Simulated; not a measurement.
# C3H19AlSi4: search for a transition state, part 3 of 4

Gaussian basis; PBE0-D4.

### 7 Relaxing after a step of 0.30 Å one way along the mode

Input file downa/in.yaml:

```yaml
crystal:
  periodic: [false, false, false]
  atoms:
    - {symbol: Al, position_ang: [-1.088577, -0.324310, -0.903050]}
    - {symbol: C, position_ang: [0.303479, 0.370496, -2.490823]}
    - {symbol: C, position_ang: [-2.490125, 1.019789, -0.795452]}
    - {symbol: C, position_ang: [-1.201585, -2.259336, -1.052444]}
    - {symbol: H, position_ang: [0.458650, 0.312908, -1.334043]}
    - {symbol: Si, position_ang: [0.754453, 0.190472, 0.815158]}
    - {symbol: Si, position_ang: [1.939362, 2.205157, 0.939616]}
    - {symbol: Si, position_ang: [-0.784631, 0.221598, 2.538252]}
    - {symbol: Si, position_ang: [2.217211, -1.595771, 1.132965]}
    - {symbol: H, position_ang: [-0.485815, 0.079960, -3.208944]}
    - {symbol: H, position_ang: [0.447369, 1.428873, -2.652123]}
    - {symbol: H, position_ang: [1.169246, -0.205891, -2.795021]}
    - {symbol: H, position_ang: [-2.079731, 2.025922, -0.663065]}
    - {symbol: H, position_ang: [-3.107182, 0.807894, 0.084184]}
    - {symbol: H, position_ang: [-3.155180, 1.037081, -1.661928]}
    - {symbol: H, position_ang: [-1.863765, -2.600367, -1.851486]}
    - {symbol: H, position_ang: [-1.600989, -2.646215, -0.108164]}
    - {symbol: H, position_ang: [-0.223064, -2.724967, -1.200245]}
    - {symbol: H, position_ang: [1.024782, 3.353434, 0.680685]}
    - {symbol: H, position_ang: [2.557129, 2.401189, 2.282258]}
    - {symbol: H, position_ang: [3.034617, 2.262512, -0.074197]}
    - {symbol: H, position_ang: [-1.763286, -0.893578, 2.352909]}
    - {symbol: H, position_ang: [-1.550050, 1.500529, 2.508992]}
    - {symbol: H, position_ang: [-0.149013, 0.071312, 3.869709]}
    - {symbol: H, position_ang: [3.101727, -1.394509, 2.313245]}
    - {symbol: H, position_ang: [3.091803, -1.791313, -0.062813]}
    - {symbol: H, position_ang: [1.442965, -2.852769, 1.335625]}
basis:
  gaussian: {orbitals: def2-TZVP}
hamiltonian: {xc: pbe0, dispersion: d4}
relax: {f_tol: 0.005, max_steps: 200}
```

Command:

```sh
dft run in.yaml --threads 4 --pin off --events-out ev --progress --plain --max-ram 46080MiB --backend cuda --devices 0, --max-vram 37GiB
```

Output:

```text
Functional definition: PBE0
  name "PBE0"
  cite "Adamo & Barone, J. Chem. Phys. 110, 6158 (1999) doi:10.1063/1.478522"
  cite "Perdew, Burke & Ernzerhof, Phys. Rev. Lett. 77, 3865 (1996) doi:10.1103/PhysRevLett.77.3865"
  parent pbe
  parameter a = 0.25
  parameter kappa = 0.804
  parameter beta = 0.06672455060314922
  exchange = (1 - a)*pbe_x(kappa = kappa, mu = beta*pi^2/3) + a*exact_x
  correlation = pbe_c(beta = beta)
2727 factors; their error is unknown
mean field evaluation 1: about -41494.5072 eV, gradient 8.2e1 eV
mean field evaluation 2: about -41490.1938 eV, gradient 8.5e1 eV
mean field evaluation 4: about -41509.5135 eV, gradient 4.1e0 eV
mean field evaluation 8: about -41509.5631 eV, gradient 4.8e-2 eV
mean field evaluation 16: about -41509.6931 eV, gradient 2.3e-4 eV
mean field -41509.69311163 eV, -1525.4530855720 hartree, gradient 6.6e-5 eV, S^2 0.000000; 0 other end points of the search recorded, 0 dependent functions left out
the calculation of the forces begins
reference -41509.69316555 eV, -1525.4530875535 hartree; 53, 53 occupied and 339, 339 virtual orbitals, 2727 factors
relax step   1: F+E_penalty+E_count = -41510.44222966 eV  Δ(F+E_penalty+E_count) = +0.000e0 eV  max|allowed force component| = 1.141e0 eV/Å  Δτ_max = 0.0000 Å  (29 SCF iters, accepted)
[... from here on, the SCF cycles and remarks between the steps are left out ...]
relax step   2: F+E_penalty+E_count = -41510.84805520 eV  Δ(F+E_penalty+E_count) = -4.058e-1 eV  max|allowed force component| = 1.097e0 eV/Å  Δτ_max = 0.1946 Å  (29 SCF iters, accepted)
relax step   3: F+E_penalty+E_count = -41511.17627496 eV  Δ(F+E_penalty+E_count) = -3.282e-1 eV  max|allowed force component| = 1.386e0 eV/Å  Δτ_max = 0.1989 Å  (28 SCF iters, accepted)
relax step   4: F+E_penalty+E_count = -41511.31815442 eV  Δ(F+E_penalty+E_count) = -1.419e-1 eV  max|allowed force component| = 4.808e-1 eV/Å  Δτ_max = 0.1999 Å  (29 SCF iters, accepted)
relax step   5: F+E_penalty+E_count = -41511.39177616 eV  Δ(F+E_penalty+E_count) = -7.362e-2 eV  max|allowed force component| = 1.577e-1 eV/Å  Δτ_max = 0.1992 Å  (29 SCF iters, accepted)
relax step   6: F+E_penalty+E_count = -41511.40722405 eV  Δ(F+E_penalty+E_count) = -1.545e-2 eV  max|allowed force component| = 1.611e-1 eV/Å  Δτ_max = 0.1164 Å  (29 SCF iters, accepted)
relax step   7: F+E_penalty+E_count = -41511.41873376 eV  Δ(F+E_penalty+E_count) = -1.151e-2 eV  max|allowed force component| = 9.426e-2 eV/Å  Δτ_max = 0.1366 Å  (29 SCF iters, accepted)
relax step   8: F+E_penalty+E_count = -41511.42587311 eV  Δ(F+E_penalty+E_count) = -7.139e-3 eV  max|allowed force component| = 8.446e-2 eV/Å  Δτ_max = 0.0895 Å  (30 SCF iters, accepted)
relax step   9: F+E_penalty+E_count = -41511.43060926 eV  Δ(F+E_penalty+E_count) = -4.736e-3 eV  max|allowed force component| = 1.696e-1 eV/Å  Δτ_max = 0.1950 Å  (28 SCF iters, accepted)
relax step  10: F+E_penalty+E_count = -41511.43528509 eV  Δ(F+E_penalty+E_count) = -4.676e-3 eV  max|allowed force component| = 1.297e-1 eV/Å  Δτ_max = 0.0308 Å  (29 SCF iters, accepted)
relax step  11: F+E_penalty+E_count = -41511.43839020 eV  Δ(F+E_penalty+E_count) = -3.105e-3 eV  max|allowed force component| = 8.789e-2 eV/Å  Δτ_max = 0.0744 Å  (29 SCF iters, accepted)
relax step  12: F+E_penalty+E_count = -41511.44047517 eV  Δ(F+E_penalty+E_count) = -2.085e-3 eV  max|allowed force component| = 5.861e-2 eV/Å  Δτ_max = 0.0462 Å  (29 SCF iters, accepted)
relax step  13: F+E_penalty+E_count = -41511.44167603 eV  Δ(F+E_penalty+E_count) = -1.201e-3 eV  max|allowed force component| = 4.381e-2 eV/Å  Δτ_max = 0.0774 Å  (29 SCF iters, accepted)
relax step  14: F+E_penalty+E_count = -41511.44225337 eV  Δ(F+E_penalty+E_count) = -5.773e-4 eV  max|allowed force component| = 4.346e-2 eV/Å  Δτ_max = 0.0355 Å  (29 SCF iters, accepted)
relax step  15: F+E_penalty+E_count = -41511.44294411 eV  Δ(F+E_penalty+E_count) = -6.907e-4 eV  max|allowed force component| = 3.803e-2 eV/Å  Δτ_max = 0.0284 Å  (29 SCF iters, accepted)
relax step  16: F+E_penalty+E_count = -41511.44364000 eV  Δ(F+E_penalty+E_count) = -6.959e-4 eV  max|allowed force component| = 3.627e-2 eV/Å  Δτ_max = 0.0707 Å  (29 SCF iters, accepted)
relax step  17: F+E_penalty+E_count = -41511.44378404 eV  Δ(F+E_penalty+E_count) = -1.440e-4 eV  max|allowed force component| = 4.501e-2 eV/Å  Δτ_max = 0.0400 Å  (30 SCF iters, accepted)
relax step  18: F+E_penalty+E_count = -41511.44409490 eV  Δ(F+E_penalty+E_count) = -3.109e-4 eV  max|allowed force component| = 2.785e-2 eV/Å  Δτ_max = 0.0097 Å  (24 SCF iters, accepted)
relax step  19: F+E_penalty+E_count = -41511.44441580 eV  Δ(F+E_penalty+E_count) = -3.209e-4 eV  max|allowed force component| = 1.009e-2 eV/Å  Δτ_max = 0.0138 Å  (30 SCF iters, accepted)
relax step  20: F+E_penalty+E_count = -41511.44470600 eV  Δ(F+E_penalty+E_count) = -2.902e-4 eV  max|allowed force component| = 1.524e-2 eV/Å  Δτ_max = 0.0444 Å  (29 SCF iters, accepted)
relax step  21: F+E_penalty+E_count = -41511.44495723 eV  Δ(F+E_penalty+E_count) = -2.512e-4 eV  max|allowed force component| = 3.981e-2 eV/Å  Δτ_max = 0.0928 Å  (28 SCF iters, accepted)
relax step  22: F+E_penalty+E_count = -41511.44512934 eV  Δ(F+E_penalty+E_count) = -1.721e-4 eV  max|allowed force component| = 3.174e-2 eV/Å  Δτ_max = 0.0079 Å  (23 SCF iters, accepted)
relax step  23: F+E_penalty+E_count = -41511.44545810 eV  Δ(F+E_penalty+E_count) = -3.288e-4 eV  max|allowed force component| = 1.901e-2 eV/Å  Δτ_max = 0.0186 Å  (30 SCF iters, accepted)
relax step  24: F+E_penalty+E_count = -41511.44609781 eV  Δ(F+E_penalty+E_count) = -6.397e-4 eV  max|allowed force component| = 4.365e-2 eV/Å  Δτ_max = 0.0797 Å  (29 SCF iters, accepted)
relax step  25: F+E_penalty+E_count = -41511.44637791 eV  Δ(F+E_penalty+E_count) = -2.801e-4 eV  max|allowed force component| = 6.839e-2 eV/Å  Δτ_max = 0.0380 Å  (29 SCF iters, accepted)
relax step  26: F+E_penalty+E_count = -41511.44661164 eV  Δ(F+E_penalty+E_count) = -2.337e-4 eV  max|allowed force component| = 6.962e-2 eV/Å  Δτ_max = 0.0205 Å  (30 SCF iters, accepted)
relax step  27: F+E_penalty+E_count = -41511.44708658 eV  Δ(F+E_penalty+E_count) = -4.749e-4 eV  max|allowed force component| = 6.166e-2 eV/Å  Δτ_max = 0.0462 Å  (29 SCF iters, accepted)
relax step  28: F+E_penalty+E_count = -41511.44737312 eV  Δ(F+E_penalty+E_count) = -2.865e-4 eV  max|allowed force component| = 9.727e-2 eV/Å  Δτ_max = 0.0833 Å  (30 SCF iters, accepted)
relax step  29: F+E_penalty+E_count = -41511.44716045 eV  Δ(F+E_penalty+E_count) = +2.127e-4 eV  max|allowed force component| = 1.159e-1 eV/Å  Δτ_max = 0.0515 Å  (30 SCF iters, rejected (line search))
relax step  30: F+E_penalty+E_count = -41511.44827978 eV  Δ(F+E_penalty+E_count) = -9.067e-4 eV  max|allowed force component| = 4.254e-2 eV/Å  Δτ_max = 0.0253 Å  (30 SCF iters, accepted)
relax step  31: F+E_penalty+E_count = -41511.44839062 eV  Δ(F+E_penalty+E_count) = -1.108e-4 eV  max|allowed force component| = 2.543e-2 eV/Å  Δτ_max = 0.0393 Å  (30 SCF iters, accepted)
relax step  32: F+E_penalty+E_count = -41511.44881363 eV  Δ(F+E_penalty+E_count) = -4.230e-4 eV  max|allowed force component| = 2.893e-2 eV/Å  Δτ_max = 0.0298 Å  (30 SCF iters, accepted)
relax step  33: F+E_penalty+E_count = -41511.44896076 eV  Δ(F+E_penalty+E_count) = -1.471e-4 eV  max|allowed force component| = 3.531e-2 eV/Å  Δτ_max = 0.0277 Å  (29 SCF iters, accepted)
relax step  34: F+E_penalty+E_count = -41511.44910401 eV  Δ(F+E_penalty+E_count) = -1.432e-4 eV  max|allowed force component| = 3.867e-2 eV/Å  Δτ_max = 0.0408 Å  (29 SCF iters, accepted)
relax step  35: F+E_penalty+E_count = -41511.44919676 eV  Δ(F+E_penalty+E_count) = -9.276e-5 eV  max|allowed force component| = 3.626e-2 eV/Å  Δτ_max = 0.0262 Å  (30 SCF iters, accepted)
relax step  36: F+E_penalty+E_count = -41511.44923815 eV  Δ(F+E_penalty+E_count) = -4.139e-5 eV  max|allowed force component| = 3.602e-2 eV/Å  Δτ_max = 0.0435 Å  (30 SCF iters, accepted)
relax step  37: F+E_penalty+E_count = -41511.44934293 eV  Δ(F+E_penalty+E_count) = -1.048e-4 eV  max|allowed force component| = 2.972e-2 eV/Å  Δτ_max = 0.0049 Å  (23 SCF iters, accepted)
relax step  38: F+E_penalty+E_count = -41511.44939234 eV  Δ(F+E_penalty+E_count) = -4.941e-5 eV  max|allowed force component| = 8.996e-3 eV/Å  Δτ_max = 0.0158 Å  (30 SCF iters, accepted)
relax step  39: F+E_penalty+E_count = -41511.44944320 eV  Δ(F+E_penalty+E_count) = -5.086e-5 eV  max|allowed force component| = 8.187e-3 eV/Å  Δτ_max = 0.0157 Å  (30 SCF iters, accepted)
relax step  40: F+E_penalty+E_count = -41511.44942410 eV  Δ(F+E_penalty+E_count) = +1.910e-5 eV  max|allowed force component| = 5.541e-2 eV/Å  Δτ_max = 0.0579 Å  (29 SCF iters, rejected (line search))
relax step  41: F+E_penalty+E_count = -41511.44952755 eV  Δ(F+E_penalty+E_count) = -8.435e-5 eV  max|allowed force component| = 7.210e-3 eV/Å  Δτ_max = 0.0283 Å  (30 SCF iters, accepted)
relax step  42: F+E_penalty+E_count = -41511.44943055 eV  Δ(F+E_penalty+E_count) = +9.699e-5 eV  max|allowed force component| = 6.800e-2 eV/Å  Δτ_max = 0.0595 Å  (30 SCF iters, rejected (line search))
relax step  43: F+E_penalty+E_count = -41511.44959529 eV  Δ(F+E_penalty+E_count) = -6.774e-5 eV  max|allowed force component| = 1.159e-2 eV/Å  Δτ_max = 0.0260 Å  (30 SCF iters, accepted)
relax step  44: F+E_penalty+E_count = -41511.44939901 eV  Δ(F+E_penalty+E_count) = +1.963e-4 eV  max|allowed force component| = 5.802e-2 eV/Å  Δτ_max = 0.0487 Å  (30 SCF iters, rejected (line search))
relax step  45: F+E_penalty+E_count = -41511.44967019 eV  Δ(F+E_penalty+E_count) = -7.491e-5 eV  max|allowed force component| = 5.618e-3 eV/Å  Δτ_max = 0.0234 Å  (30 SCF iters, accepted)
relax step  46: F+E_penalty+E_count = -41511.44966965 eV  Δ(F+E_penalty+E_count) = +5.497e-7 eV  max|allowed force component| = 1.584e-2 eV/Å  Δτ_max = 0.0245 Å  (29 SCF iters, rejected (line search))
relax step  47: F+E_penalty+E_count = -41511.44969159 eV  Δ(F+E_penalty+E_count) = -2.140e-5 eV  max|allowed force component| = 8.943e-3 eV/Å  Δτ_max = 0.0120 Å  (31 SCF iters, accepted)
relax step  48: F+E_penalty+E_count = -41511.44973811 eV  Δ(F+E_penalty+E_count) = -4.651e-5 eV  max|allowed force component| = 5.202e-3 eV/Å  Δτ_max = 0.0122 Å  (30 SCF iters, accepted)
relax step  49: F+E_penalty+E_count = -41511.44979631 eV  Δ(F+E_penalty+E_count) = -5.820e-5 eV  max|allowed force component| = 1.177e-2 eV/Å  Δτ_max = 0.0187 Å  (30 SCF iters, accepted)
relax step  50: F+E_penalty+E_count = -41511.44986319 eV  Δ(F+E_penalty+E_count) = -6.689e-5 eV  max|allowed force component| = 1.727e-2 eV/Å  Δτ_max = 0.0276 Å  (29 SCF iters, accepted)
relax step  51: F+E_penalty+E_count = -41511.44988549 eV  Δ(F+E_penalty+E_count) = -2.229e-5 eV  max|allowed force component| = 4.395e-2 eV/Å  Δτ_max = 0.0411 Å  (29 SCF iters, accepted)
relax step  52: F+E_penalty+E_count = -41511.44994762 eV  Δ(F+E_penalty+E_count) = -6.213e-5 eV  max|allowed force component| = 2.638e-2 eV/Å  Δτ_max = 0.0038 Å  (23 SCF iters, accepted)
relax step  53: F+E_penalty+E_count = -41511.44999939 eV  Δ(F+E_penalty+E_count) = -5.177e-5 eV  max|allowed force component| = 3.680e-3 eV/Å  Δτ_max = 0.0082 Å  (30 SCF iters, accepted)
relax step  54: F+E_penalty+E_count = -41511.45007474 eV  Δ(F+E_penalty+E_count) = -7.535e-5 eV  max|allowed force component| = 5.236e-3 eV/Å  Δτ_max = 0.0268 Å  (29 SCF iters, accepted)
relax step  55: F+E_penalty+E_count = -41511.44897543 eV  Δ(F+E_penalty+E_count) = +1.099e-3 eV  max|allowed force component| = 1.398e-1 eV/Å  Δτ_max = 0.1063 Å  (28 SCF iters, rejected (line search))
relax step  56: F+E_penalty+E_count = -41511.44427812 eV  Δ(F+E_penalty+E_count) = +5.797e-3 eV  max|allowed force component| = 1.863e-1 eV/Å  Δτ_max = 0.0206 Å  (30 SCF iters, rejected (line search))
relax step  57: F+E_penalty+E_count = -41511.45011188 eV  Δ(F+E_penalty+E_count) = -3.714e-5 eV  max|allowed force component| = 1.792e-3 eV/Å  Δτ_max = 0.0071 Å  (23 SCF iters, accepted)
relax step  58: F+E_penalty+E_count = -41511.45020726 eV  Δ(F+E_penalty+E_count) = -9.538e-5 eV  max|allowed force component| = 1.543e-2 eV/Å  Δτ_max = 0.0402 Å  (29 SCF iters, accepted)
relax step  59: F+E_penalty+E_count = -41511.45024721 eV  Δ(F+E_penalty+E_count) = -3.995e-5 eV  max|allowed force component| = 3.282e-2 eV/Å  Δτ_max = 0.0316 Å  (29 SCF iters, accepted)
relax step  60: F+E_penalty+E_count = -41511.45031382 eV  Δ(F+E_penalty+E_count) = -6.660e-5 eV  max|allowed force component| = 2.426e-2 eV/Å  Δτ_max = 0.0063 Å  (23 SCF iters, accepted)
relax step  61: F+E_penalty+E_count = -41511.45041613 eV  Δ(F+E_penalty+E_count) = -1.023e-4 eV  max|allowed force component| = 1.648e-2 eV/Å  Δτ_max = 0.0254 Å  (30 SCF iters, accepted)
relax step  62: F+E_penalty+E_count = -41511.45047945 eV  Δ(F+E_penalty+E_count) = -6.333e-5 eV  max|allowed force component| = 4.418e-2 eV/Å  Δτ_max = 0.0539 Å  (29 SCF iters, accepted)
relax step  63: F+E_penalty+E_count = -41511.45048402 eV  Δ(F+E_penalty+E_count) = -4.564e-6 eV  max|allowed force component| = 3.221e-2 eV/Å  Δτ_max = 0.0116 Å  (30 SCF iters, accepted)
relax step  64: F+E_penalty+E_count = -41511.45064285 eV  Δ(F+E_penalty+E_count) = -1.588e-4 eV  max|allowed force component| = 1.606e-2 eV/Å  Δτ_max = 0.0039 Å  (23 SCF iters, accepted)
relax step  65: F+E_penalty+E_count = -41511.45071056 eV  Δ(F+E_penalty+E_count) = -6.770e-5 eV  max|allowed force component| = 7.271e-3 eV/Å  Δτ_max = 0.0095 Å  (30 SCF iters, accepted)
relax step  66: F+E_penalty+E_count = -41511.45085112 eV  Δ(F+E_penalty+E_count) = -1.406e-4 eV  max|allowed force component| = 1.727e-2 eV/Å  Δτ_max = 0.0408 Å  (29 SCF iters, accepted)
relax step  67: F+E_penalty+E_count = -41511.45082142 eV  Δ(F+E_penalty+E_count) = +2.970e-5 eV  max|allowed force component| = 6.584e-2 eV/Å  Δτ_max = 0.0571 Å  (29 SCF iters, rejected (line search))
relax step  68: F+E_penalty+E_count = -41511.45098476 eV  Δ(F+E_penalty+E_count) = -1.336e-4 eV  max|allowed force component| = 1.234e-2 eV/Å  Δτ_max = 0.0276 Å  (30 SCF iters, accepted)
relax step  69: F+E_penalty+E_count = -41511.45075763 eV  Δ(F+E_penalty+E_count) = +2.271e-4 eV  max|allowed force component| = 8.928e-2 eV/Å  Δτ_max = 0.0881 Å  (28 SCF iters, rejected (line search))
relax step  70: F+E_penalty+E_count = -41511.45113448 eV  Δ(F+E_penalty+E_count) = -1.497e-4 eV  max|allowed force component| = 6.325e-3 eV/Å  Δτ_max = 0.0368 Å  (29 SCF iters, accepted)
relax step  71: F+E_penalty+E_count = -41511.45081627 eV  Δ(F+E_penalty+E_count) = +3.182e-4 eV  max|allowed force component| = 3.057e-2 eV/Å  Δτ_max = 0.0491 Å  (29 SCF iters, rejected (line search))
relax step  72: F+E_penalty+E_count = -41511.45123491 eV  Δ(F+E_penalty+E_count) = -1.004e-4 eV  max|allowed force component| = 2.811e-3 eV/Å  Δτ_max = 0.0236 Å  (30 SCF iters, accepted)
relax step  73: F+E_penalty+E_count = -41511.45124458 eV  Δ(F+E_penalty+E_count) = -9.664e-6 eV  max|allowed force component| = 1.800e-2 eV/Å  Δτ_max = 0.0244 Å  (29 SCF iters, accepted)
relax step  74: F+E_penalty+E_count = -41511.45126064 eV  Δ(F+E_penalty+E_count) = -1.606e-5 eV  max|allowed force component| = 2.910e-2 eV/Å  Δτ_max = 0.0361 Å  (29 SCF iters, accepted)
relax step  75: F+E_penalty+E_count = -41511.45129348 eV  Δ(F+E_penalty+E_count) = -3.284e-5 eV  max|allowed force component| = 2.396e-2 eV/Å  Δτ_max = 0.0135 Å  (30 SCF iters, accepted)
relax step  76: F+E_penalty+E_count = -41511.45138935 eV  Δ(F+E_penalty+E_count) = -9.587e-5 eV  max|allowed force component| = 1.584e-2 eV/Å  Δτ_max = 0.0065 Å  (24 SCF iters, accepted)
relax step  77: F+E_penalty+E_count = -41511.45140961 eV  Δ(F+E_penalty+E_count) = -2.026e-5 eV  max|allowed force component| = 1.091e-2 eV/Å  Δτ_max = 0.0031 Å  (22 SCF iters, accepted)
relax step  78: F+E_penalty+E_count = -41511.45144007 eV  Δ(F+E_penalty+E_count) = -3.046e-5 eV  max|allowed force component| = 5.748e-3 eV/Å  Δτ_max = 0.0134 Å  (30 SCF iters, accepted)
relax step  79: F+E_penalty+E_count = -41511.45148150 eV  Δ(F+E_penalty+E_count) = -4.143e-5 eV  max|allowed force component| = 5.850e-3 eV/Å  Δτ_max = 0.0322 Å  (29 SCF iters, accepted)
relax step  80: F+E_penalty+E_count = -41511.45149429 eV  Δ(F+E_penalty+E_count) = -1.280e-5 eV  max|allowed force component| = 1.377e-2 eV/Å  Δτ_max = 0.0286 Å  (29 SCF iters, accepted)
relax step  81: F+E_penalty+E_count = -41511.45150091 eV  Δ(F+E_penalty+E_count) = -6.618e-6 eV  max|allowed force component| = 7.598e-3 eV/Å  Δτ_max = 0.0035 Å  (22 SCF iters, accepted)
relax step  82: F+E_penalty+E_count = -41511.45150748 eV  Δ(F+E_penalty+E_count) = -6.567e-6 eV  max|allowed force component| = 4.086e-3 eV/Å  Δτ_max = 0.0062 Å  (23 SCF iters, accepted)
2727 factors; their error is unknown
mean field evaluation 576: about -41510.7492 eV, gradient 3.1e-5 eV
mean field -41510.74924931 eV, -1525.4918979158 hartree, gradient 3.1e-5 eV, S^2 0.000000; 1 other end points of the search recorded, 0 dependent functions left out
the calculation of the forces begins
reference -41510.74930434 eV, -1525.4918999379 hartree; 53, 53 occupied and 339, 339 virtual orbitals, 2727 factors
Total energy: -41511.45156250 eV, -1525.5177074495 hartree
Atom 0 at    -1.209829    -0.223120    -0.587070 Å, force     0.000205    -0.000279    -0.001307 eV/Å
Atom 1 at     0.795176     0.031571    -2.747882 Å, force     0.001808    -0.002020     0.000032 eV/Å
Atom 2 at    -2.164086     1.318521    -1.317928 Å, force    -0.000531    -0.000422     0.000604 eV/Å
Atom 3 at    -1.732565    -2.067708    -0.980057 Å, force    -0.000392     0.000406     0.001011 eV/Å
Atom 4 at     0.855508     0.700210    -1.885292 Å, force     0.000037     0.000777     0.001454 eV/Å
Atom 5 at     0.442902     0.133777     1.190772 Å, force     0.004086     0.001251     0.000782 eV/Å
Atom 6 at     1.330802     2.290055     1.127229 Å, force    -0.002322     0.001024     0.000392 eV/Å
Atom 7 at    -0.487978    -0.180791     3.308214 Å, force    -0.001674    -0.000466    -0.001693 eV/Å
Atom 8 at     2.210525    -1.377759     1.001633 Å, force    -0.001042    -0.002102    -0.000442 eV/Å
Atom 9 at     0.209488    -0.868862    -2.535462 Å, force    -0.000646    -0.000482     0.000262 eV/Å
Atom 10 at     0.343020     0.562805    -3.583276 Å, force    -0.001069     0.001386    -0.001780 eV/Å
Atom 11 at     1.806745    -0.285671    -2.997487 Å, force    -0.000030     0.000046    -0.000029 eV/Å
Atom 12 at    -1.553635     2.225268    -1.331253 Å, force     0.000231    -0.000093     0.000019 eV/Å
Atom 13 at    -3.040702     1.536171    -0.696336 Å, force     0.000138     0.000363    -0.000385 eV/Å
Atom 14 at    -2.529442     1.135905    -2.332663 Å, force     0.000194    -0.000030     0.000191 eV/Å
Atom 15 at    -2.184563    -2.178321    -1.969912 Å, force    -0.000067     0.000148     0.000016 eV/Å
Atom 16 at    -2.481096    -2.392802    -0.247376 Å, force    -0.000299    -0.000221    -0.000212 eV/Å
Atom 17 at    -0.896673    -2.768371    -0.901944 Å, force     0.000326     0.000049    -0.000052 eV/Å
Atom 18 at     0.263671     3.299943     1.371596 Å, force     0.000604     0.001069    -0.000062 eV/Å
Atom 19 at     2.404714     2.492054     2.138585 Å, force     0.000118    -0.000389    -0.000058 eV/Å
Atom 20 at     1.913778     2.565412    -0.217874 Å, force    -0.000186    -0.000539     0.000087 eV/Å
Atom 21 at    -1.029324    -1.562866     3.434899 Å, force     0.000014     0.000084     0.001089 eV/Å
Atom 22 at    -1.611017     0.772510     3.531077 Å, force     0.000019    -0.000437     0.000788 eV/Å
Atom 23 at     0.514969     0.025430     4.389235 Å, force     0.000405     0.000246    -0.000892 eV/Å
Atom 24 at     3.220394    -1.201588     2.081648 Å, force    -0.000474     0.000424     0.000153 eV/Å
Atom 25 at     2.904804    -1.204200    -0.306148 Å, force    -0.000274     0.000648     0.000319 eV/Å
Atom 26 at     1.704211    -2.777474     1.062872 Å, force     0.000821    -0.000440    -0.000286 eV/Å
Dipole moment:    -0.129213    -0.042190    -0.411183 e Å
```

Run time: 3.6 min. Hardware: 1 × a share of an NVIDIA H100 with 4 threads of AMD EPYC 7R13, shared host.

Step by step: (not every step is listed)

| step | energy from step 1 (eV) | largest force component (eV/Å) |
| --- | --- | --- |
| 1 | 0.0000 | 1.1406 |
| 2 | -0.4058 | 1.0972 |
| 3 | -0.7340 | 1.3862 |
| 4 | -0.8759 | 0.4808 |
| 5 | -0.9495 | 0.1577 |
| 6 | -0.9650 | 0.1611 |
| 7 | -0.9765 | 0.0943 |
| 8 | -0.9836 | 0.0845 |
| 9 | -0.9884 | 0.1696 |
| 15 | -1.0007 | 0.0380 |
| 21 | -1.0027 | 0.0398 |
| 27 | -1.0049 | 0.0617 |
| 33 | -1.0067 | 0.0353 |
| 39 | -1.0072 | 0.0082 |
| 45 | -1.0074 | 0.0056 |
| 51 | -1.0077 | 0.0440 |
| 57 | -1.0079 | 0.0018 |
| 63 | -1.0083 | 0.0322 |
| 69 | -1.0085 | 0.0893 |
| 75 | -1.0091 | 0.0240 |
| 77 | -1.0092 | 0.0109 |
| 78 | -1.0092 | 0.0057 |
| 79 | -1.0093 | 0.0059 |
| 80 | -1.0093 | 0.0138 |
| 81 | -1.0093 | 0.0076 |
| 82 | -1.0093 | 0.0041 |

Close pairs (by a distance rule), those that changed most:

| bond | before (Å) | after (Å) | change (Å) |
| --- | --- | --- | --- |
| Al1–H5 | 1.728 | 2.608 | +0.880 |
| Al1–C2 | 2.223 | 2.959 | +0.736 |
| Al1–Si6 | 2.572 | 2.453 | -0.118 |
| C2–H5 | 1.169 | 1.093 | -0.076 |
| Si6–Si8 | 2.311 | 2.334 | +0.024 |
| Al1–C4 | 1.944 | 1.957 | +0.013 |
| C2–H10 | 1.106 | 1.095 | -0.011 |
| Al1–C3 | 1.945 | 1.955 | +0.010 |

[end of part 3 of 4]
